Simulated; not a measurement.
# Si7Ge: other elements on the same sites, part 2 of 2

Aim: put other elements on the sites of Si7Ge (Ge → Sn), relax each crystal within the symmetry of the start, and see how size, gap and stability follow.

DFT r2SCAN, scalar-relativistic, plane waves, PAW. Earlier steps stand in the parts before.

## 5. Relaxing cell and atoms (Si7Sn)

input.yaml reads:

```yaml
crystal:
  lattice:
    - [5.5823235093, 0.0, 0.0]
    - [0.0, 5.5823235093, 0.0]
    - [0.0, 0.0, 5.5823235093]
  atoms:
    - { symbol: Si, position: [0.2616513393, 0.2616513393, 0.2616513393] }
    - { symbol: Si, position: [0.0, 0.5, 0.5] }
    - { symbol: Si, position: [0.5, 0.5, 0.0] }
    - { symbol: Si, position: [0.5, 0.0, 0.5] }
    - { symbol: Si, position: [0.7383486607, 0.2616513393, 0.7383486607] }
    - { symbol: Si, position: [0.7383486607, 0.7383486607, 0.2616513393] }
    - { symbol: Si, position: [0.2616513393, 0.7383486607, 0.7383486607] }
    - { symbol: Sn, position: [0.0, 0.0, 0.0] }
basis:
  ecutwfc: 500
kpoints:
  mp_grid: { grid: [6, 6, 6] }
hamiltonian:
  xc: r2scan
scf:
  occupations: { method: gaussian, width: 0.02 }
output:
  forces: true
  stress: true
  eigenvalues: true
relax:
  adjacent_minimum: "off"
  f_tol: 0.01
  max_steps: 60
  cell: { stress_tol: 0.1 }
```

Command:

```sh
> dft run input.yaml --threads 2 --pin off --max-ram 5120MiB --backend cpu --events-out ev --progress --plain --runs-dir out
```

Log, shortened:

```text
Warning: RAYON_NUM_THREADS=2 ignored (pool sized by the plan → 2); use --threads N
[...]
Pseudopotentials: kind: paw
Pseudopotential: Si, paw, valence charge 4, recommended cutoff 500 eV (meta_gga), Si.paw
Pseudopotential: Sn, paw, valence charge 14, recommended cutoff 500 eV (meta_gga), Sn.paw
Functional definition: r2SCAN
[...]
Crystal: 8 atoms, lattice volume = 173.958 Å³
Basis set: ecut = 500 eV, 4385 PW (Γ), exchange–correlation on 180×180×180 points (64 copies of the dense FFT grid, shifted against one another)
Bands: 29, of which v1, the nominal top of the filled ones, is band 21 counted from 1 (20 counted from 0)
Symmetry: 24 space group operations
Space group: P-43m (ITA 215), of the structure as read, at distance tolerance 5.6e-5 Å
k-points: 20 of 216 (time reversal used)
[...]
  P = ⅓ Tr σ = -0.0152 GPa (-0.152 kbar)
--- Band table (eV; the first three rows and the last of 20) ---
[... band rows left out ...]
[...]
--- Relaxed structure (1 steps of the walk, 1 accepted, 1 SCFs on fresh bases) ---
  F+E_penalty+E_count = -10511.46339651 eV   max|allowed force component| = 5.259e-4 eV/Å   (the final SCF, on the basis selected at the relaxed cell)
  cell:  # Å, volume = 173.9582 Å³
    - [5.5823235093, 0.0, 0.0]
    - [0.0, 5.5823235093, 0.0]
    - [0.0, 0.0, 5.5823235093]
  atoms:
    - { symbol: Si, position: [0.2616513393, 0.2616513393, 0.2616513393] }
    - { symbol: Si, position: [0.0, 0.49999999999999994, 0.49999999999999994] }
    - { symbol: Si, position: [0.49999999999999994, 0.49999999999999994, 0.0] }
    - { symbol: Si, position: [0.49999999999999994, 0.0, 0.49999999999999994] }
    - { symbol: Si, position: [0.7383486606999999, 0.2616513393, 0.7383486606999999] }
    - { symbol: Si, position: [0.7383486606999999, 0.7383486606999999, 0.2616513393] }
    - { symbol: Si, position: [0.2616513393, 0.7383486606999999, 0.7383486606999999] }
    - { symbol: Sn, position: [0.0, 0.0, 0.0] }
```

Wall time 44 s (2 threads of Intel Xeon at 2.50GHz (Skylake/Cascade Lake), shared host); peak memory 0.8 GiB.

The steps of the relaxation:

```
step  energy from step 1 (eV/cell)  largest force component (eV/Å)  pressure (GPa)  volume (Å³)
   1                        0.0000                          0.0005           -0.02       173.96
   2                        0.0000                          0.0005           -0.02       173.96
```

Step 1 is the start. Step 2 repeats the geometry before it on a plane-wave basis chosen anew for that cell, so its energy need not be comparable with the rows above.

|  | before | after | change |
| --- | --- | --- | --- |
| a (Å) | 5.582 | 5.582 | 0.0 % |
| b (Å) | 5.582 | 5.582 | 0.0 % |
| c (Å) | 5.582 | 5.582 | 0.0 % |
| volume (Å³/atom) | 21.74 | 21.74 | 0.0 % |
| shortest distance (Å) | 2.382 | 2.382 | 0.0 % |
| space group (0.01 Å) | P-43m | P-43m | same |

The run keeps the 24 symmetry operations of the start, so it could not have lowered the symmetry.

## 6. Seeking the band edges (Si7Sn)

input.yaml, as its differences from that of step 5:

```diff
@@ -18,2 +18,3 @@
   mp_grid: { grid: [6, 6, 6] }
+  band_path: { path: [VBM, CBM], npoints: 2 }
 hamiltonian:
@@ -26,6 +27,7 @@
   eigenvalues: true
-relax:
-  adjacent_minimum: "off"
-  f_tol: 0.01
-  max_steps: 60
-  cell: { stress_tol: 0.1 }
+checkpoint:
+  read: start.run
+  write: ck
+  compress: false
+  write_wavefunctions: false
+  write_every: 100000
```

Command:

```sh
> dft run input.yaml --threads 2 --pin off --max-ram 5120MiB --backend cpu --events-out ev --progress --plain --runs-dir out
```

Log:

```text
Warning: RAYON_NUM_THREADS=2 ignored (pool sized by the plan → 2); use --threads N
Engine: dft, x86_64-unknown-linux-gnu
Pseudopotentials: kind: paw
Pseudopotential: Si, paw, valence charge 4, recommended cutoff 500 eV (meta_gga), Si.paw
Pseudopotential: Sn, paw, valence charge 14, recommended cutoff 500 eV (meta_gga), Sn.paw
Functional definition: r2SCAN
  parameter k0 = 0.174
  parameter k1 = 0.065
  parameter a1 = 4.9479
  exchange = r2scan_x(k0 = k0, k1 = k1, a1 = a1)
  correlation = r2scan_c
Crystal: 8 atoms, lattice volume = 173.958 Å³
Basis set: ecut = 500 eV, 4385 PW (Γ), exchange–correlation on 180×180×180 points (64 copies of the dense FFT grid, shifted against one another)
Bands: 29, of which v1, the nominal top of the filled ones, is band 21 counted from 1 (20 counted from 0)
Symmetry: 24 space group operations
Space group: P-43m (ITA 215), of the structure as read, at distance tolerance 5.6e-5 Å
k-points: 20 of 216 (time reversal used)
Non-local potential: Si, projectors of the file, l = 0: 2, l = 1: 2, l = 2: 2
Non-local potential: Sn, projectors of the file, l = 0: 2, l = 1: 2, l = 2: 2, l = 3: 2
PAW form: soft (Blöchl's): semilocal exchange-correlation on the pseudo side does not see the compensation charge
PAW frozen core: Si, regenerated for the run's functional (the file was generated under x = pbe(κ = 0.804, μ = 0.2195149727645171), c = pbe(β = 0.06672455060314922))
PAW frozen core: Sn, regenerated for the run's functional (the file was generated under x = pbe(κ = 0.804, μ = 0.2195149727645171), c = pbe(β = 0.06672455060314922))
PAW one-centre angular grid: Si, 302 points (default); XC on 160 Gauss nodes
PAW one-centre angular grid: Sn, 590 points (default); XC on 249 of its mesh's 2787 points in the sphere
Initial density: read from a saved state, or passed on in memory by an earlier SCF of this step, an earlier step, the calling program or the single point that the run made first
Initial wavefunctions: pseudopotential atomic-orbital guess
Functional: x = r2scan, c = r2scan; τ floored in thin density (d = 2e-4 eV/Å³)
iter 1 solved again at ethr=1.02e-6 eV; its pass at ethr=3.10e-3 eV (dr2=4.28e-4 eV) is discarded
SCF iter   1: F=—  HF=-10511.463405 eV  |F-HF|=—  |Δ(HF+E_count)|=         —  Δρ=3.28e-6  dr2=2.42e-8  dr2_τ=1.13e-9  ethr=1.02e-6  ⟨swp⟩=3.1  Hψ=4707  notcnv=0
eigensolver tolerance schedule: the retry pair's looser diagonalisation over-reported the residual by 17720.87 of it (diagonalisation noise at an unbounded share of the residual, at the tolerance the schedule requests for it); recorded, not acted on — ethr = c·dr2/N_el stays at c = 1.0e-1
preconditioner: auto → Resta (q_TF=auto, 2.153 Å⁻¹)  ε∞=4.8  [insulator: Δε(μ)=0.386 eV  Ē_g=8.193 eV  σ=0.020 eV  W_gap=1.00  n_scr=26 (ndim 8)  ℏωp=15.9 eV  f_vac=0.000  D(μ)=0.00/eV (n_scr^D=0)  ε∞_Penn≈4.8]
SCF iter   2: F=—  HF=-10511.463397 eV  |F-HF|=—  |Δ(HF+E_count)|=   8.96e-6  Δρ=1.46e-6  dr2=3.89e-9  dr2_τ=1.10e-9  ethr=5.75e-11  ⟨swp⟩=8.6  Hψ=3107  notcnv=0
SCF iter   3: F=-10511.463397 eV  HF=-10511.463397 eV  |F-HF|=8.95e-10  |Δ(HF+E_count)|=  6.77e-10  Δρ=9.16e-7  dr2=1.63e-9  dr2_τ=8.09e-11  ethr=9.27e-12  ⟨swp⟩=2.0  Hψ=1624  notcnv=0
SCF 1 converged in 3 iterations: F = -10511.463397 eV  dr2 = 1.63e-9
NSCF: frozen V_eff on 20 k-points
NSCF: frozen V_eff on 20 k-points
NSCF: frozen V_eff on 20 k-points
NSCF: frozen V_eff on 4 k-points
NSCF: frozen V_eff on 3 k-points
NSCF: frozen V_eff on 3 k-points
NSCF: frozen V_eff on 3 k-points
NSCF: frozen V_eff on 3 k-points
NSCF: frozen V_eff on 3 k-points
NSCF: frozen V_eff on 3 k-points
SCF converged after 3 iterations
Free energy (F): -10511.463397 eV
Harris-Foulkes:  -10511.463397 eV  (|F-HF|=8.95e-10)
Internal energy: -10511.463397 eV  (E = F + TS)
E sigma→0 (E₀):  -10511.463397 eV
Fermi energy:    6.748342 eV
--- Per-component energies (eV) ---
  E_band       = -110.803003
  E_kinetic    = 468.972207
  E_local      = -1592.819609  (includes V_loc(G=0)·N_el)
  E_nonlocal   = 141.806596
  E_hartree    = 843.866650
  E_xc         = -733.765418
  E_vxc        = -451.000683  (∫ρ·V_xc dr)
  E_paw        = -7798.321520  (= ΣΔE_a)
  E_vpaw       = -385.684418  (= ΣTr[D̂ρ^β])
  E_aug_tail   = 0.000030  (compensation charges beyond the density's cutoff)
  E_vtau       = 20.188940  (kinetic-family band-sum trace: ∫τ·v_τ [+ j·A + Jᵃ·Aᵃ] dr)
  E_ewald      = -1841.402621
  E_core_change = 0.200289  (= ΣΔE_core)
  E_smearing   = -0.000000  (= −TS)
  E_closure    = 0.000000  (closes the sum)
  Σ components = -10511.463397   (vs F -10511.463397, Δ=0.00e0)
--- Forces (eV/Å), atoms counted from 1 ---
  atom   1  Si    -0.00052556    -0.00052556    -0.00052556
  atom   2  Si    -0.00000000     0.00000000     0.00000000
  atom   3  Si    -0.00000000     0.00000000    -0.00000000
  atom   4  Si    -0.00000000     0.00000000    -0.00000000
  atom   5  Si     0.00052556    -0.00052556     0.00052556
  atom   6  Si     0.00052556     0.00052556    -0.00052556
  atom   7  Si    -0.00052556     0.00052556     0.00052556
  atom   8  Sn    -0.00000000     0.00000000     0.00000000
  max |Σ_I F_I| component: 4.62e-17 eV/Å
--- Stress (GPa, compression-positive) ---
       -0.015225      -0.000000       0.000000
       -0.000000      -0.015225      -0.000000
        0.000000      -0.000000      -0.015225
  P = ⅓ Tr σ = -0.0152 GPa (-0.152 kbar)
--- Band table (eV; the first three rows and the last of 20) ---
  k-point 0: bands = ["-15.1370", "-15.1370", "-15.1370", "-15.0725", "-15.0725", "-5.8151", "-1.7687", "-1.7687", "-1.6421", "-1.6421", "-1.6421", "-1.2578", "3.4124", "3.4124", "3.4124", "3.5745", "3.5745", "3.5745", "6.5550", "6.5550", "6.5550", "6.9405", "7.3861", "7.3861", "7.3861", "7.6750", "7.6750", "9.2356", "9.2356"]
  k-point 1: bands = ["-15.1371", "-15.1371", "-15.1370", "-15.0725", "-15.0723", "-5.6936", "-2.8620", "-1.7422", "-1.6054", "-1.6054", "-1.3950", "-0.2211", "3.1859", "3.1859", "3.1911", "3.2427", "3.6291", "3.6291", "5.8007", "6.1349", "6.1349", "7.2191", "7.5454", "7.9411", "7.9411", "8.1453", "8.2085", "9.0162", "9.8486"]
  k-point 2: bands = ["-15.1373", "-15.1373", "-15.1370", "-15.0724", "-15.0719", "-5.3323", "-3.8894", "-1.6868", "-1.5272", "-1.5272", "-1.2986", "1.2251", "2.7296", "2.7358", "2.7358", "2.8180", "3.9355", "3.9355", "4.3940", "5.3686", "5.3686", "7.3679", "8.1401", "8.7270", "9.3173", "9.3173", "9.5301", "9.5380", "10.7992"]
  k-point 19: bands = ["-15.1379", "-15.1379", "-15.1379", "-15.0713", "-15.0713", "-3.5634", "-3.5634", "-3.5634", "-3.2625", "-0.8248", "-0.5737", "-0.5737", "-0.5737", "4.7123", "4.7123", "5.0180", "5.0180", "5.0180", "5.7379", "5.7379", "5.7379", "7.8800", "7.8800", "7.8800", "8.3633", "9.7334", "9.7334", "9.7334", "10.1002"]
```

Wall time 48 s (2 threads of Intel Xeon at 2.50GHz (Skylake/Cascade Lake), shared host); peak memory 0.78 GiB.

start.run is the saved state of the run that this one goes on from.

The edges found: valence top at (0.000, 0.000, 0.000), conduction bottom at (0.000, 0.000, 0.000), gap 0.386 eV.

## 7. Comparison

Lengths are those of the vectors of the cell that was run:

```csv
swap,formula,volume (Å³/atom),a (Å),b (Å),c (Å),gap (eV),space group,ΔH_f (eV/atom)
none,Si7Ge,20.44,5.468,5.468,5.468,0.59 d,P-43m (215),0.003
Ge → Sn,Si7Sn,21.74,5.582,5.582,5.582,0.39 d,P-43m (215),0.080
```

Lengths are those of the computed cell. Gaps are Kohn-Sham gaps over the whole zone (d direct, i indirect). Formation energies count from the elements' standard states in the same functional (gases as molecules), at zero temperature and without zero-point motion.

## 8. Results

What follows sums up all 2 parts.

| quantity | value |
| --- | --- |
| Ge → Sn (Si7Sn) | 21.74 Å³/atom, gap 0.39 eV, ΔH_f +0.08 eV/atom |

In words: The volume per atom moves by +6.4 % with Ge → Sn. Both keep a gap; it moves in Si7Sn, from 0.59 to 0.39 eV. Si7Ge has the lowest formation energy in this structure (0.00 eV/atom). Si7Sn lies above the elements, so it would not form from them in this structure.

Spin-orbit coupling is left out, though the cell holds Sn; it can move the gap.
